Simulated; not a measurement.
# FePt3: a trigonal deformation path

Aim: for FePt3, look for other minima along a trigonal path.

Computed with an electronic-structure code (DFT PBE, scalar-relativistic, plane waves, PAW, unless a step's input says otherwise).

3 further runs of the same task are left out: 1 that didn't finish, 2 set aside as unsound or not needed.

### Step 1. Starting point

Symmetry: Pm-3m, No. 221, cubic system. Conventional cell: a = 3.912 Å, b = 3.912 Å, c = 3.912 Å, α = 90.00°, β = 90.00°, γ = 90.00°. Fe (site symmetry m-3m) has 12 Pt at 2.77 Å as nearest neighbours. Pt (site symmetry 4/mmm) has 4 Fe at 2.77 Å and 8 Pt at 2.77 Å as nearest neighbours.

Structure file:

```cif
data_structure
_symmetry_space_group_name_H-M 'Pm-3m'
_symmetry_Int_Tables_number 221
_cell_length_a 3.9121
_cell_length_b 3.9121
_cell_length_c 3.9121
_cell_angle_alpha 90.000
_cell_angle_beta 90.000
_cell_angle_gamma 90.000
_cell_volume 59.87
loop_
_atom_site_label
_atom_site_type_symbol
_atom_site_symmetry_multiplicity
_atom_site_Wyckoff_symbol
_atom_site_fract_x
_atom_site_fract_y
_atom_site_fract_z
_atom_site_occupancy
Fe1 Fe 1 a 0.00000 0.00000 0.00000 1
Pt1 Pt 3 c 0.00000 0.50000 0.50000 1
```

It is the result of an earlier relaxation at this level (volume 14.97 Å³/atom; gap on the mesh: none (metal), site moments up to 3.3 μB).

### Step 2. Zero of the scan

File input.yaml:

```yaml
crystal:
  lattice:
    - [3.912074325, 0.0, 0.0]
    - [0.0, 3.912074325, 0.0]
    - [0.0, 0.0, 3.912074325]
  atoms:
    - { symbol: Fe, position: [0.0, 0.0, 0.0], spin: 3.66 }
    - { symbol: Pt, position: [0.0, 0.5, 0.5], spin: 0.43 }
    - { symbol: Pt, position: [0.5, 0.0, 0.5], spin: 0.43 }
    - { symbol: Pt, position: [0.5, 0.5, 0.0], spin: 0.43 }
basis:
  ecutwfc: 420
kpoints:
  mp_grid: { grid: [14, 14, 14] }
hamiltonian:
  xc: pbe
scf:
  occupations: { method: gaussian, width: 0.15 }
output:
  forces: true
  stress: true
  eigenvalues: true
  populations: true
  write_density: true
  write_potential: true
  elf: true
  volumetric_format: npy
magnetization:
  spin_polarized: true
```

Launch:

```sh
$ dft run input.yaml --threads 1 --pin off --max-ram 2560MiB --backend cpu --events-out ev --progress --plain --runs-dir out
```

What it wrote:

```text
Warning: RAYON_NUM_THREADS=1 ignored (pool sized by the plan → 1); use --threads N
Engine: dft, aarch64-unknown-linux-gnu
Pseudopotentials: kind: paw
Pseudopotential: Fe, paw, valence charge 16, recommended cutoff 420 eV (normal), Fe.paw
Pseudopotential: Pt, paw, valence charge 18, recommended cutoff 420 eV (normal), Pt.paw
Functional definition: PBE
  parameter kappa = 0.804
  parameter beta = 0.06672455060314922
  exchange = pbe_x(kappa = kappa, mu = beta*pi^2/3)
  correlation = pbe_c(beta = beta)
Crystal: 4 atoms, lattice volume = 59.872 Å³
Basis set: ecut = 420 eV, 1189 PW (Γ), exchange–correlation on 54×54×54 points (8 copies of the dense FFT grid, shifted against one another)
Bands: 45, of which v1, the nominal top of the filled ones, is band 35 counted from 1 (34 counted from 0)
Symmetry: 48 space group operations
Space group: Pm-3m (ITA 221), of the structure as read, at distance tolerance 3.9e-5 Å
Magnetic group: BNS 221.92 (UNI 1594), of the structure as read, at distance tolerance 3.9e-5 Å
k-points: 120 of 2744
Non-local potential: Fe, projectors of the file, l = 0: 3, l = 1: 2, l = 2: 3, l = 3: 1
Non-local potential: Pt, projectors of the file, l = 0: 3, l = 1: 2, l = 2: 2, l = 3: 1
PAW form: soft (Blöchl's): semilocal exchange-correlation on the pseudo side does not see the compensation charge
PAW one-centre angular grid: Fe, 590 points (default); XC on 64 Gauss nodes
PAW one-centre angular grid: Pt, 590 points (default); XC on 64 Gauss nodes
Initial density: superposition of atomic densities (chi_scale 0.1, normalization cell)
Starting moments: Σ|m| = 4.95 μB on 4 of 4 sites
Initial wavefunctions: pseudopotential atomic-orbital guess
Functional: x = pbe(κ = 0.804, μ = 0.2195149727645171), c = pbe(β = 0.06672455060314922)
SCF iter   1: F=—  HF=-42050.577212 eV  |F-HF|=—  |Δ(HF+E_count)|=         —  Δρ=4.25e-2 (↑3.66e-2 ↓4.25e-2)  dr2=3.78e0  dr2_m=3.54e-2  M=4.366 μB ∫|m|=4.415 μB  β_m=0.30  ethr=3.10e-3  ⟨swp⟩=5.6  Hψ=34760  notcnv=0  defer=42
Mixer restart at iter 1: flushing history
preconditioner: auto → Kerker (q_TF=auto, 2.800 Å⁻¹)  [metal: Δε(μ)=0.002 eV  Ē_g=9.132 eV  σ=0.150 eV  W_gap=0.01  n_scr=26 (ndim 8)  ℏωp=29.6 eV  f_vac=0.000  D(μ)=4.80/eV (n_scr^D=56)]
spin=Collinear: Kerker preconditioning applied to the charge; magnetization (m = ρ↑ − ρ↓) channel mixes plain (no charge-response kernel on spin).
SCF iter   2: F=—  HF=-42050.375816 eV  |F-HF|=—  |Δ(HF+E_count)|=   2.01e-1  Δρ=3.11e-2 (↑2.58e-2 ↓3.11e-2)  dr2=2.07e0  dr2_m=1.77e-2  M=4.322 μB ∫|m|=4.397 μB  β_m=0.65  ethr=3.10e-3  ⟨swp⟩=2.0  Hψ=14229  notcnv=0  defer=627
SCF iter   3: F=—  HF=-42050.345231 eV  |F-HF|=—  |Δ(HF+E_count)|=   3.06e-2  Δρ=8.71e-3 (↑8.71e-3 ↓7.55e-3)  dr2=6.92e-2  dr2_m=2.42e-3  M=4.321 μB ∫|m|=4.481 μB  β_m=0.65  ethr=2.96e-3  ⟨swp⟩=2.4  Hψ=17269  notcnv=0  defer=632
SCF iter   4: F=—  HF=-42050.333219 eV  |F-HF|=—  |Δ(HF+E_count)|=   1.20e-2  Δρ=4.24e-3 (↑4.24e-3 ↓3.86e-3)  dr2=4.20e-2  dr2_m=7.28e-4  M=4.298 μB ∫|m|=4.468 μB  β_m=0.66  ethr=9.89e-5  ⟨swp⟩=2.0  Hψ=22147  notcnv=0  defer=630
SCF iter   5: F=—  HF=-42050.327908 eV  |F-HF|=—  |Δ(HF+E_count)|=   5.31e-3  Δρ=4.72e-3 (↑1.07e-3 ↓4.72e-3)  dr2=9.07e-3  dr2_m=3.74e-3  M=4.360 μB ∫|m|=4.536 μB  β_m=0.83  ethr=6.00e-5  ⟨swp⟩=2.2  Hψ=14327  notcnv=0  defer=626
SCF iter   6: F=—  HF=-42050.332992 eV  |F-HF|=—  |Δ(HF+E_count)|=   5.08e-3  Δρ=2.20e-3 (↑7.65e-4 ↓2.20e-3)  dr2=4.55e-3  dr2_m=4.56e-4  M=4.372 μB ∫|m|=4.551 μB  β_m=0.91  ethr=1.30e-5  ⟨swp⟩=1.6  Hψ=12606  notcnv=0  defer=629
SCF iter   7: F=—  HF=-42050.333107 eV  |F-HF|=—  |Δ(HF+E_count)|=   1.15e-4  Δρ=7.05e-4 (↑1.24e-4 ↓7.05e-4)  dr2=2.99e-4  dr2_m=6.88e-5  M=4.361 μB ∫|m|=4.541 μB  β_m=0.96  ethr=6.50e-6  ⟨swp⟩=2.4  Hψ=17271  notcnv=0  defer=630
SCF iter   8: F=—  HF=-42050.333158 eV  |F-HF|=—  |Δ(HF+E_count)|=   5.10e-5  Δρ=9.46e-5 (↑4.96e-5 ↓9.46e-5)  dr2=3.46e-6  dr2_m=9.81e-7  M=4.363 μB ∫|m|=4.543 μB  β_m=0.98  ethr=4.28e-7  ⟨swp⟩=1.7  Hψ=12744  notcnv=0  defer=630
SCF iter   9: F=—  HF=-42050.333160 eV  |F-HF|=—  |Δ(HF+E_count)|=   1.90e-6  Δρ=3.63e-5 (↑1.56e-5 ↓3.63e-5)  dr2=1.21e-6  dr2_m=1.11e-7  M=4.363 μB ∫|m|=4.543 μB  β_m=0.99  ethr=4.95e-9  ⟨swp⟩=2.0  Hψ=18508  notcnv=0  defer=630
SCF iter  10: F=—  HF=-42050.333160 eV  |F-HF|=—  |Δ(HF+E_count)|=   1.30e-7  Δρ=6.95e-6 (↑3.10e-6 ↓6.95e-6)  dr2=2.12e-8  dr2_m=6.73e-9  M=4.363 μB ∫|m|=4.543 μB  β_m=0.99  ethr=1.72e-9  ⟨swp⟩=2.4  Hψ=15039  notcnv=0  defer=630
SCF iter  11: F=-42050.333160 eV  HF=-42050.333160 eV  |F-HF|=1.19e-8  |Δ(HF+E_count)|=   1.66e-8  Δρ=3.81e-6 (↑9.18e-7 ↓3.81e-6)  dr2=1.42e-8  dr2_m=1.50e-9  M=4.363 μB ∫|m|=4.543 μB  ethr=3.03e-11  ⟨swp⟩=9.9  Hψ=65835  notcnv=0
SCF 1 converged in 11 iterations: F = -42050.333160 eV  dr2 = 1.42e-8
SCF converged after 11 iterations
Magnetization: 4.3630 μB (37.1815 up, 32.8185 down)
Absolute magnetization: 4.5436 μB (∫|ρ↑−ρ↓|, with the PAW one-centre terms)
Spin contamination: 0.1135 ħ² per cell (⟨S²⟩ above its minimum at these occupations)
Per-site moments (μB) at R_I (Å): [(3.3083104447903953, 1.1410798920317302), (0.3711424460634702, 1.1410798920317302), (0.37114244606346936, 1.1410798920317302), (0.3711424460634695, 1.1410798920317302)]
Free energy (F): -42050.333160 eV
Harris-Foulkes:  -42050.333160 eV  (|F-HF|=1.19e-8)
Internal energy: -42050.283357 eV  (E = F + TS)
E sigma→0 (E₀):  -42050.308258 eV
Entropy (-TS):   -0.049803 eV (-12.451 meV/atom)
Fermi energy:    21.269086 eV
--- Per-component energies (eV) ---
  E_band       = -686.261014
  E_kinetic    = 2255.221614
  E_local      = -6755.624256  (includes V_loc(G=0)·N_el)
  E_nonlocal   = 822.666586
  E_hartree    = 2608.558551
  E_xc         = -901.750917
  E_vxc        = -1058.299459  (∫ρ·V_xc dr)
  E_paw        = -29730.322581  (= ΣΔE_a)
  E_vpaw       = -1167.340615  (= ΣTr[D̂ρ^β])
  E_aug_tail   = 0.001563  (compensation charges beyond the density's cutoff)
  E_ewald      = -10349.033918
  E_smearing   = -0.049803  (= −TS)
  E_closure    = 0.000000  (closes the sum)
  Σ components = -42050.333160   (vs F -42050.333160, Δ=0.00e0)
--- Forces (eV/Å), atoms counted from 1 ---
  atom   1  Fe    -0.00000000     0.00000000     0.00000000
  atom   2  Pt     0.00000000    -0.00000000     0.00000000
  atom   3  Pt    -0.00000000    -0.00000000     0.00000000
  atom   4  Pt     0.00000000    -0.00000000    -0.00000000
  max |Σ_I F_I| component: 8.60e-29 eV/Å
--- Stress (GPa, compression-positive) ---
       -0.038548       0.000000       0.000000
        0.000000      -0.038548       0.000000
        0.000000       0.000000      -0.038548
  P = ⅓ Tr σ = -0.0385 GPa (-0.385 kbar)
--- Band table (eV; the first three rows and the last of 240) ---
  k-point 0 ↑: bands = ["-77.3732", "-77.3387", "-77.3387", "-68.4130", "-34.4416", "-34.4416", "-34.4416", "-31.7729", "-31.7729", "-31.7729", "-31.5593", "-31.5593", "-31.5593", "-31.4491", "-31.4491", "-31.4491", "11.4109", "14.1889", "14.7450", "14.7450", "14.9800", "14.9800", "14.9800", "17.4797", "17.4797", "17.4797", "18.7891", "18.7891", "20.1750", "20.1750", "20.1750", "20.3873", "20.3873", "21.1625", "21.6301", "21.6301", "21.6301", "22.8151", "22.8151", "22.8151", "29.2684", "29.2684", "30.4561", "31.9006", "31.9006"]
  k-point 1 ↑: bands = ["-77.3728", "-77.3391", "-77.3387", "-68.4131", "-34.4415", "-34.4415", "-34.4415", "-31.7707", "-31.7707", "-31.7692", "-31.5599", "-31.5599", "-31.5595", "-31.4535", "-31.4509", "-31.4509", "11.4767", "14.2315", "14.7655", "14.7944", "15.0041", "15.0176", "15.0176", "17.4458", "17.5062", "17.5062", "18.7581", "18.7976", "20.0346", "20.0346", "20.1712", "20.3190", "20.3747", "21.1047", "21.3216", "21.3216", "21.6303", "22.4807", "23.2340", "23.2340", "29.2400", "29.3853", "30.5813", "31.9464", "31.9464"]
  k-point 2 ↑: bands = ["-77.3717", "-77.3402", "-77.3387", "-68.4130", "-34.4413", "-34.4413", "-34.4413", "-31.7643", "-31.7643", "-31.7581", "-31.5618", "-31.5618", "-31.5599", "-31.4664", "-31.4558", "-31.4558", "11.6717", "14.3546", "14.8230", "14.9388", "15.0753", "15.1300", "15.1300", "17.3469", "17.5853", "17.5853", "18.6679", "18.8222", "19.6390", "19.6390", "20.1195", "20.1609", "20.3339", "20.8513", "20.8513", "20.9391", "21.6307", "21.6718", "24.0215", "24.0215", "29.1587", "29.2549", "31.3807", "31.9536", "31.9536"]
  k-point 119 ↓: bands = ["-77.1273", "-77.1273", "-77.1273", "-64.6437", "-31.6302", "-31.4696", "-31.4696", "-31.4696", "-31.2138", "-31.2138", "-31.1722", "-31.1722", "-31.1722", "-30.7352", "-30.7352", "-30.7352", "14.6121", "14.6374", "14.6374", "14.6374", "17.5234", "17.5234", "17.5234", "18.3727", "18.3727", "18.3727", "19.0886", "19.0886", "20.6249", "20.6249", "20.6249", "20.8387", "21.4868", "21.4868", "21.4868", "22.0488", "22.0488", "22.0488", "22.2860", "22.2860", "26.7011", "26.7011", "26.7011", "28.4908", "35.9950"]
--- Löwdin populations: 4 sites ---
  site symbol       q [e]    m [muB]
     0     Fe     15.4025     3.2614
     1     Pt     17.9707     0.3946
     2     Pt     17.9707     0.3946
     3     Pt     17.9707     0.3946
  spilling = 0.009790 (of n_electrons = 70.000000)
```

Wall time 59 s (1 thread of Arm Neoverse V1, shared host); peak memory 0.68 GiB.

Site by site:

```
atom  moment in the atom's sphere (μB)  Löwdin electrons
 Fe1                              3.31             15.40
 Pt2                              0.37             17.97
 Pt3                              0.37             17.97
 Pt4                              0.37             17.97
```

The Löwdin counts miss 0.68 of the 70 electrons, which the atomic orbitals do not span, so they are no charges.

Density in a lattice plane of the grid's cell (edges 3.91 and 3.91 Å, at 0.000 of the third edge), which holds Fe and Pt.

Ten even steps from '0' (0.14 e/Å³) to '9' (35.72 e/Å³):
```
763100000000000000000136
331100000000000000000113
110000000000000000000001
000000000000000000000000
000000000000000000000000
000000000000000000000000
000000000011111000000000
000000000112221100000000
000000001122322110000000
000000001123332110000000
000000001122322110000000
000000000112221100000000
000000000011111000000000
000000000000000000000000
000000000000000000000000
000000000000000000000000
110000000000000000000001
331100000000000000000113
763100000000000000000136
985200000000000000000258
```
Columns run along the first of these edges and rows up along the second, over one cell in 24 and 20 even steps from the bottom left corner. Atoms in the plane (fractional): Fe at (0.00, 0.00), Pt at (0.50, 0.50).

ELF in the same plane.

Values, 12 rows by 12 columns:
```
0.74 0.60 0.30 0.12 0.18 0.20 0.19 0.20 0.18 0.12 0.30 0.60
0.38 0.30 0.17 0.18 0.26 0.26 0.25 0.26 0.26 0.18 0.17 0.30
0.11 0.12 0.18 0.29 0.31 0.33 0.36 0.33 0.31 0.29 0.18 0.12
0.14 0.18 0.26 0.31 0.42 0.55 0.60 0.55 0.42 0.31 0.26 0.18
0.17 0.20 0.26 0.33 0.55 0.66 0.68 0.66 0.55 0.33 0.26 0.20
0.16 0.19 0.25 0.36 0.60 0.68 0.66 0.68 0.60 0.36 0.25 0.19
0.17 0.20 0.26 0.33 0.55 0.66 0.68 0.66 0.55 0.33 0.26 0.20
0.14 0.18 0.26 0.31 0.42 0.55 0.60 0.55 0.42 0.31 0.26 0.18
0.11 0.12 0.18 0.29 0.31 0.33 0.36 0.33 0.31 0.29 0.18 0.12
0.38 0.30 0.17 0.18 0.26 0.26 0.25 0.26 0.26 0.18 0.17 0.30
0.74 0.60 0.30 0.12 0.18 0.20 0.19 0.20 0.18 0.12 0.30 0.60
0.89 0.74 0.38 0.11 0.14 0.17 0.16 0.17 0.14 0.11 0.38 0.74
```
Columns run along the first of these edges and rows up along the second, over one cell in 12 and 12 even steps from the bottom left corner. Atoms in the plane (fractional): Fe at (0.00, 0.00), Pt at (0.50, 0.50).

Both are smooth fields of the valence electrons: close to the nuclei they are not physical.

Spin density (up less down) in a lattice plane of the grid's cell (edges 3.91 and 3.91 Å, at 0.000 of the third edge), which holds Fe and Pt.

Ten even steps from ' ' (-0.01 e/Å³) to '@' (8.51 e/Å³):
```
##++--..                                  ..--++
--::....                                  ....::
....                                          ..
                                                
                                                
                                                
                                                
                                                
                                                
                                                
                                                
                                                
                                                
                                                
                                                
                                                
....                                          ..
--::....                                  ....::
##++--..                                  ..--++
@@##==::..                              ..::==##
```
Columns run along the first of these edges and rows up along the second, over one cell in 24 and 20 even steps from the bottom left corner. Atoms in the plane (fractional): Fe at (0.00, 0.00), Pt at (0.50, 0.50).

The reference gives a free energy of -42050.3332 eV, pressure -0.04 GPa, largest force 0.000 eV/Å and gap on the mesh none (metal).

### Step 3. Next: a trigonal deformation path

At fixed volume and fractional coordinates, lengths along (0.577, 0.577, 0.577) are scaled against those across it; ρ is that ratio over its starting value.

(Part 1 of 3 ends here.)
